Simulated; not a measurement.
# AlGaAs2: single points about a listed cell

Aim: see how energy, forces, stress and gap of AlGaAs2 answer to distortions that keep the symmetry. Nothing is relaxed unless a step says so.

Program: an electronic-structure code. Level of theory: DFT PBEsol, scalar-relativistic, plane waves, PAW. These are calculated values, not measurements.

### 1 The starting structure

Symmetry: R3m, No. 160, trigonal system. The conventional cell has a = 4.011 Å, b = 4.011 Å, c = 19.638 Å, α = 90.00°, β = 90.00°, γ = 120.00°. Around Al (site symmetry 3m) lie 4 As at 2.45 to 2.46 Å. Around Ga (site symmetry 3m) lie 4 As at 2.46 Å. As (site symmetry 3m) has 1 Al at 2.46 Å and 3 Ga at 2.46 Å as nearest neighbours. As (site symmetry 3m) is surrounded by 3 Al at 2.45 Å and 1 Ga at 2.46 Å.

Coordinates:

```
Al Ga As
1.0
     2.00566    1.15797    6.54588
    -2.00566    1.15797    6.54588
     0.00000   -2.31594    6.54588
Al Ga As
1 1 2
Direct
  0.99976 0.99976 0.99976
  0.50013 0.50013 0.50013
  0.12484 0.12484 0.12484
  0.62527 0.62527 0.62527
```

The structure comes from the Materials Project (structure only).

### 2 A distortion that keeps the symmetry

The change: strain xx, yy, zz, yz, xz, xy = -1.1, -1.1, +7.9, +0.0, +0.0, +0.0 %; atoms moved by 0.03 Å root mean square, at most 0.05 Å.

input.yaml reads:

```yaml
crystal:
  lattice:
    - [1.9844415355, 1.1457178547, 7.0657519607]
    - [-1.9844415355, 1.1457178547, 7.0657519607]
    - [0.0, -2.2914357095, 7.0657519607]
  atoms:
    - { symbol: Al, position: [1.0004403926, 1.0004403926, 1.0004403926] }
    - { symbol: Ga, position: [0.497612782, 0.497612782, 0.497612782] }
    - { symbol: As, position: [0.1251070946, 0.1251070946, 0.1251070946] }
    - { symbol: As, position: [0.6268407308, 0.6268407308, 0.6268407308] }
basis:
  ecutwfc: 420
kpoints:
  mp_grid: { grid: [12, 12, 12] }
hamiltonian:
  xc: pbesol
scf:
  occupations: { method: gaussian, width: 0.05 }
output:
  forces: true
  stress: true
  eigenvalues: true
  populations: true
```

Launch:

```bash
dft run input.yaml --threads 1 --pin off --max-ram 1331MiB --backend cpu --events-out ev --progress --plain --runs-dir out
```

Standard output, shortened:

```text
Warning: RAYON_NUM_THREADS=1 ignored (pool sized by the plan → 1); use --threads N
[...]
Pseudopotentials: kind: paw
Pseudopotential: Al, paw, valence charge 3, recommended cutoff 420 eV (normal), Al.paw
Pseudopotential: Ga, paw, valence charge 13, recommended cutoff 420 eV (normal), Ga.paw
Pseudopotential: As, paw, valence charge 15, recommended cutoff 420 eV (normal), As.paw
Functional definition: PBEsol
[...]
Crystal: 4 atoms, lattice volume = 96.389 Å³
Basis set: ecut = 420 eV, 1931 PW (Γ), FFT grids on a1−a3, a2−a3, a3, exchange–correlation on 54×54×100 points (8 copies of the dense FFT grid, shifted against one another)
Bands: 28, of which v1, the nominal top of the filled ones, is band 23 counted from 1 (22 counted from 0)
Symmetry: 6 space group operations
Space group: R3m (ITA 160), of the structure as read, at distance tolerance 4.6e-5 Å
k-points: 189 of 1728 (time reversal used)
[...]
SCF iter   1: F=—  HF=-13895.018995 eV  |F-HF|=—  |Δ(HF+E_count)|=         —  Δρ=2.88e-3  dr2=1.67e-2  ethr=1.77e-3  ⟨swp⟩=6.1  Hψ=23105  notcnv=0
[...]
SCF iter   7: F=-13895.013323 eV  HF=-13895.013323 eV  |F-HF|=1.24e-8  |Δ(HF+E_count)|=   5.33e-7  Δρ=4.78e-6  dr2=3.25e-8  ethr=2.17e-10  ⟨swp⟩=8.2  Hψ=24360  notcnv=0
[...]
SCF converged after 7 iterations
Free energy (F): -13895.013323 eV
[...]
E sigma→0 (E₀):  -13895.013323 eV
Fermi energy:    6.695268 eV
[...]
--- Forces (eV/Å), atoms counted from 1 ---
  atom   1  Al     0.00000000    -0.00000000     0.33445965
  atom   2  Ga     0.00000000    -0.00000000     0.73688321
  atom   3  As    -0.00000000     0.00000000    -0.45557272
  atom   4  As     0.00000000     0.00000000    -0.61579153
[...]
--- Stress (GPa, compression-positive) ---
        0.852123       0.000000       0.000000
        0.000000       0.852123       0.000000
        0.000000       0.000000      -8.908049
  P = ⅓ Tr σ = -2.4013 GPa (-24.013 kbar)
--- Band table (eV; the first three rows and the last of 189) ---
[...]
--- Löwdin populations: 4 sites ---
  site symbol       q [e]
     0     Al      2.6319
     1     Ga     12.9289
     2     As     15.0688
     3     As     15.2785
  spilling = 0.001997 (of n_electrons = 46.000000)
```

Wall time 93 s (1 thread of an x86-64 CPU, shared host); peak memory 0.64 GiB.

Per atom:

```
atom  Löwdin electrons
 Al1              2.63
 Ga2             12.93
 As3             15.07
 As4             15.28
```

### 3 A change within the space group

What differs from the listed cell: strain xx, yy, zz, yz, xz, xy = -0.1, -0.1, -3.1, +0.0, +0.0, +0.0 %; atoms moved by 0.06 Å root mean square, at most 0.09 Å.

input.yaml reads:

```yaml
crystal:
  lattice:
    - [2.0037560551, 1.1568690978, 6.3432833721]
    - [-2.0037560551, 1.1568690978, 6.3432833721]
    - [0.0, -2.3137381957, 6.3432833721]
  atoms:
    - { symbol: Al, position: [1.004441151, 1.004441151, 1.004441151] }
    - { symbol: Ga, position: [0.497818969, 0.497818969, 0.497818969] }
    - { symbol: As, position: [0.1255643073, 0.1255643073, 0.1255643073] }
    - { symbol: As, position: [0.6221765728, 0.6221765728, 0.6221765728] }
basis:
  ecutwfc: 420
kpoints:
  mp_grid: { grid: [12, 12, 12] }
hamiltonian:
  xc: pbesol
scf:
  occupations: { method: gaussian, width: 0.05 }
output:
  forces: true
  stress: true
  eigenvalues: true
  populations: true
```

Launch:

```bash
dft run input.yaml --threads 1 --pin off --max-ram 1331MiB --backend cpu --events-out ev --progress --plain --runs-dir out
```

Standard output, shortened:

```text
Warning: RAYON_NUM_THREADS=1 ignored (pool sized by the plan → 1); use --threads N
[...]
[... 5 set-up lines as earlier in the session ...]
[...]
Crystal: 4 atoms, lattice volume = 88.226 Å³
Basis set: ecut = 420 eV, 1749 PW (Γ), FFT grids on a1−a3, a2−a3, a3, exchange–correlation on 54×54×96 points (8 copies of the dense FFT grid, shifted against one another)
Bands: 28, of which v1, the nominal top of the filled ones, is band 23 counted from 1 (22 counted from 0)
[... 1 set-up line as earlier in the session ...]
Space group: R3m (ITA 160), of the structure as read, at distance tolerance 4.5e-5 Å
k-points: 189 of 1728 (time reversal used)
[...]
SCF iter   7: F=-13895.115154 eV  HF=-13895.115154 eV  |F-HF|=2.34e-8  |Δ(HF+E_count)|=   1.43e-7  Δρ=6.45e-6  dr2=3.45e-8  ethr=2.17e-10  ⟨swp⟩=8.6  Hψ=24872  notcnv=0
[...]
SCF converged after 7 iterations
Free energy (F): -13895.115154 eV
[...]
E sigma→0 (E₀):  -13895.115154 eV
Fermi energy:    7.846888 eV
[...]
--- Forces (eV/Å), atoms counted from 1 ---
  atom   1  Al     0.00000000     0.00000000    -1.88425852
  atom   2  Ga     0.00000000    -0.00000000     0.00506637
  atom   3  As    -0.00000000    -0.00000000     0.75158551
  atom   4  As     0.00000000    -0.00000000     1.12758456
[...]
--- Stress (GPa, compression-positive) ---
        0.025667       0.000000       0.000000
        0.000000       0.025667      -0.000000
        0.000000      -0.000000       8.522583
  P = ⅓ Tr σ = 2.8580 GPa (28.580 kbar)
--- Band table (eV; the first three rows and the last of 189) ---
[...]
--- Löwdin populations: 4 sites ---
  site symbol       q [e]
     0     Al      2.6300
     1     Ga     12.9351
     2     As     15.0892
     3     As     15.2519
  spilling = 0.002039 (of n_electrons = 46.000000)
```

It took 89 s on 1 thread of an x86-64 CPU, shared host; peak memory 0.62 GiB.

Per atom:

```
atom  Löwdin electrons
 Al1              2.63
 Ga2             12.94
 As3             15.09
 As4             15.25
```

### 4 Summary of results

| step | case | energy (meV/atom) | pressure (GPa) | largest force (eV/Å) | gap on the mesh (eV) |
| --- | --- | --- | --- | --- | --- |
| 2 | a distortion that keeps the symmetry | +0.0 | -2.4 | 0.74 | 0.52 |
| 3 | a change within the space group | -25.5 | 2.9 | 1.88 | 0.57 |

Energies are counted from step 2, with the smearing taken to zero. 

Among the distorted cells of the listed formula and level the largest force, 1.88 eV/Å, acts on Al1 in step 3. Among the distorted cells of the listed formula and level the gap runs from 0.52 eV to 0.57 eV.

These are semilocal Kohn-Sham gaps, which aren't the measured quantity. Such gaps usually fall short of the measured ones.
